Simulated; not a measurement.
The system is CdPbS2.

```
CELL_PARAMETERS angstrom
2.03929 1.17738 6.62259
-2.03929 1.17738 6.62259
0.00000 -2.35477 6.62259
ATOMIC_POSITIONS crystal
Pb 0.50000 0.50000 0.50000
Cd 0.00000 0.00000 0.00000
S 0.25872 0.25872 0.25872
S 0.74128 0.74128 0.74128
```

The cell comes from a database or a generator and needn't be the stable form of this composition.

Base run:

```yaml
Program: an electronic-structure code
Functional: LDA
Potentials_or_basis: built-in PAW
Cutoff: "420 eV (not typed: the program's choice for these potentials)"
k_mesh: 8 × 8 × 8
Occupations: fermi-dirac, width 0.05 eV
Spin: no spin polarisation
```

Its results: band gap on the k mesh 0.80 eV, indirect (least direct gap 0.96 eV); pressure -5.6 GPa; largest force 0.069 eV/Å.

**Question.** The run is repeated on the same cell with these changes: functional from LDA to r2SCAN; cutoff from 420 eV (not typed: the program's choice for these potentials) to 500 eV (not typed: the program's choice for these potentials). What comes out?

**Answer.** Band gap on the k mesh 1.26 eV, indirect (least direct gap 1.48 eV); pressure -1.5 GPa; largest force 0.006 eV/Å.

r2SCAN gives the wider gap, since meta-GGAs in the generalised Kohn-Sham scheme recover part of the derivative discontinuity.

Caveats: spin-orbit coupling is left out, which as a rule narrows the gap of such compounds by several tenths of an eV; the PAW data sets come from PBE, with cores solved anew for the run's functional, which leaves a small shift of forces and pressure.

Wall times with 4 atoms in the input: LDA band structure, 18 s; r2SCAN band structure, 29 s. They ran on one thread of Intel Xeon at 2.3 GHz. Launch command: `dft run input.yaml --threads 1 --pin off --max-ram 3584MiB --backend cpu --events-out ev --progress --plain --runs-dir out`. The times give a sense of scale, and aren't a controlled comparison. The hosts were shared, and the program was a development build.
